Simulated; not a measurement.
# Zr2Ga: a trial structure relaxed

Where does Zr2Ga go from the start given, structure reported for this formula (I4/mcm, No. 140)?

Computed with an electronic-structure code (DFT PBE, scalar-relativistic, plane waves, PAW, unless a step's input says otherwise).

1 further run of the same task is left out (it didn't finish).

### Step 1. The structure to begin with

The structure is tetragonal, space group I4/mcm (No. 140). Conventional cell: a = 6.708 Å, b = 6.708 Å, c = 5.437 Å, α = 90.00°, β = 90.00°, γ = 90.00°. Zr (site symmetry m2m) is surrounded by 4 Ga at 2.88 Å and 7 Zr at 2.93 to 3.42 Å. Ga (site symmetry 422) has 2 Ga at 2.72 Å and 8 Zr at 2.88 Å as nearest neighbours.

Structure file:

```xyz
6
Lattice="-3.3540 3.3540 2.7185 3.3540 -3.3540 2.7185 3.3540 3.3540 -2.7185" Properties=species:S:1:pos:R:3 pbc="T T T"
Zr    4.3890    1.0350    0.0000
Zr    2.3190    1.0350    2.7185
Zr   -1.0350    2.3190    2.7185
Zr    1.0350    2.3190    0.0000
Ga    0.0000    0.0000    4.0777
Ga    0.0000    0.0000    1.3593
```

### Step 2. Probe: one point at the start

File input.yaml:

```yaml
crystal:
  lattice:
    - [-3.354, 3.354, 2.7185]
    - [3.354, -3.354, 2.7185]
    - [3.354, 3.354, -2.7185]
  atoms:
    - { symbol: Zr, position: [0.1543, 0.6543, 0.8086] }
    - { symbol: Zr, position: [0.6543, 0.8457, 0.5] }
    - { symbol: Zr, position: [0.8457, 0.3457, 0.1914] }
    - { symbol: Zr, position: [0.3457, 0.1543, 0.5] }
    - { symbol: Ga, position: [0.75, 0.75, 0.0] }
    - { symbol: Ga, position: [0.25, 0.25, 0.0] }
basis:
  ecutwfc: 420
kpoints:
  mp_grid: { grid: [4, 4, 4] }
hamiltonian:
  xc: pbe
scf:
  occupations: { method: gaussian, width: 0.1 }
  lower_state_search: "off"
output:
  forces: true
  stress: true
  eigenvalues: true
```

Launch:

```
dft run input.yaml --threads 1 --pin off --max-ram 2560MiB --backend cpu --events-out ev --progress --plain --runs-dir out
```

Log, cut to the lines that bear on the results:

```text
[...]
SCF converged after 7 iterations
Free energy (F): -24304.206837 eV
[...]
E sigma→0 (E₀):  -24304.193131 eV
Entropy (-TS):   -0.027412 eV (-4.569 meV/atom)
Fermi energy:    13.233884 eV
[...]
--- Forces (eV/Å), atoms counted from 1 ---
  atom   1  Zr    -0.03695486    -0.03695486     0.00000000
  atom   2  Zr     0.03695486    -0.03695486     0.00000000
  atom   3  Zr     0.03695486     0.03695486     0.00000000
  atom   4  Zr    -0.03695486     0.03695486     0.00000000
  atom   5  Ga    -0.00000000     0.00000000     0.00000000
  atom   6  Ga     0.00000000    -0.00000000     0.00000000
[...]
--- Stress (GPa, compression-positive) ---
        0.763266       0.000000       0.000000
        0.000000       0.763266       0.000000
        0.000000       0.000000       0.032455
  P = ⅓ Tr σ = 0.5197 GPa (5.197 kbar)
--- Band table (eV; the first three rows and the last of 13) ---
[...]
```

Run time: 4.7 s. Hardware: 1 thread of Arm Neoverse V1, shared host; peak memory 0.4 GiB.

From the probe: pressure 0.5 GPa, largest force 0.05 eV/Å, gap on this mesh none (metal). The gap decides the next run's mesh: 10×10×10 points.

### Step 3. Relaxing cell and atoms

input.yaml, as its differences from that of step 2:

```diff
@@ -15,3 +15,3 @@
 kpoints:
-  mp_grid: { grid: [4, 4, 4] }
+  mp_grid: { grid: [10, 10, 10] }
 hamiltonian:
@@ -20,3 +20,2 @@
   occupations: { method: gaussian, width: 0.1 }
-  lower_state_search: "off"
 output:
@@ -25 +24,6 @@
   eigenvalues: true
+relax:
+  adjacent_minimum: "off"
+  f_tol: 0.01
+  max_steps: 80
+  cell: { stress_tol: 0.05 }
```

Launch:

```
dft run input.yaml --threads 1 --pin off --max-ram 2560MiB --backend cpu --events-out ev --progress --plain --runs-dir out
```

Log, cut to the lines that bear on the results:

```text
Warning: RAYON_NUM_THREADS=1 ignored (pool sized by the plan → 1); use --threads N
[...]
Pseudopotentials: kind: paw
Pseudopotential: Zr, paw, valence charge 12, recommended cutoff 420 eV (normal), Zr.paw
Pseudopotential: Ga, paw, valence charge 13, recommended cutoff 420 eV (normal), Ga.paw
Functional definition: PBE
[...]
Crystal: 6 atoms, lattice volume = 122.325 Å³
Basis set: ecut = 420 eV, 2369 PW (Γ), exchange–correlation on 80×80×80 points (8 copies of the dense FFT grid, shifted against one another)
Bands: 45, of which v1, the nominal top of the filled ones, is band 37 counted from 1 (36 counted from 0)
Symmetry: 16 space group operations
Space group: I4/mcm (ITA 140), of the structure as read, at distance tolerance 5.0e-5 Å
k-points: 102 of 1000
[...]
SCF iter   1: F=—  HF=-24304.226270 eV  |F-HF|=—  |Δ(HF+E_count)|=         —  Δρ=3.30e-3  dr2=1.52e-2  ethr=1.77e-3  ⟨swp⟩=5.4  Hψ=17906  notcnv=0
[...]
  P = ⅓ Tr σ = -0.0128 GPa (-0.128 kbar)
--- Band table (eV; the first three rows and the last of 102) ---
[...]
--- Relaxed structure (3 steps of the walk, 2 accepted, 1 SCFs on fresh bases) ---
  F+E_penalty+E_count = -24304.22505092 eV   max|allowed force component| = 7.199e-4 eV/Å   (the final SCF, on the basis selected at the relaxed cell)
  cell:  # Å, volume = 122.9083 Å³
    - [-3.358253932525327, 3.358253932525327, 2.7245466825973743]
    - [3.358253932525327, -3.358253932525327, 2.7245466825973743]
    - [3.358253932525327, 3.358253932525327, -2.7245466825973743]
  atoms:
    - { symbol: Zr, position: [0.15379867430391328, 0.6537986743039131, 0.8075973486078264] }
    - { symbol: Zr, position: [0.6537986743039133, 0.8462013256960865, 0.5] }
    - { symbol: Zr, position: [0.8462013256960867, 0.34620132569608675, 0.1924026513921734] }
    - { symbol: Zr, position: [0.34620132569608675, 0.15379867430391328, 0.5] }
    - { symbol: Ga, position: [0.7499999999999999, 0.7499999999999999, -1.0775215389440512e-20] }
    - { symbol: Ga, position: [0.24999999999999997, 0.24999999999999997, -1.0775215389440512e-20] }
```

It took 2.4 min on 1 thread of Arm Neoverse V1, shared host; peak memory 0.68 GiB.

Step by step:

```csv
step,energy from step 1 (eV/cell),largest force component (eV/Å),pressure (GPa),volume (Å³)
1,0.0000,0.0420,0.55,122.33
2,0.0023,0.0737,-0.73,123.66
3,-0.0015,0.0007,-0.01,122.91
4,-0.0016,0.0007,-0.01,122.91
```

Step 1 is the start. Step 4 repeats the geometry before it on a plane-wave basis chosen anew for that cell, so its energy need not be comparable with the rows above. Step 2 was tried and not accepted.

Lengths and angles in the start's conventional setting:

|  | before | after | change |
| --- | --- | --- | --- |
| a (Å) | 6.708 | 6.717 | +0.1 % |
| b (Å) | 6.708 | 6.717 | +0.1 % |
| c (Å) | 5.437 | 5.449 | +0.2 % |
| volume (Å³/atom) | 20.39 | 20.48 | +0.5 % |
| shortest distance (Å) | 2.718 | 2.725 | +0.2 % |
| space group (0.01 Å) | I4/mcm | I4/mcm | same |

Forces and stress were held to the start's 16 operations: a distortion of lower symmetry was not tested.

### Step 4. Results

Formation energies count from the elements, computed with the same settings in runs not shown here.

```
                          quantity                                                                      value
               cell (conventional)  a = 6.717 Å, b = 6.717 Å, c = 5.449 Å, α = 90.00°, β = 90.00°, γ = 90.00°
                       space group                                                           I4/mcm (No. 140)
                            volume                                                              20.48 Å³/atom
                   gap on the mesh                                                               none (metal)
formation energy from the elements                                                             -0.472 eV/atom
```

The space group stayed I4/mcm, and from the first guess the volume went from 20.39 to 20.48 Å³/atom. With -0.47 eV/atom it lies under the elements, which doesn't yet make it stable against other compounds of them.
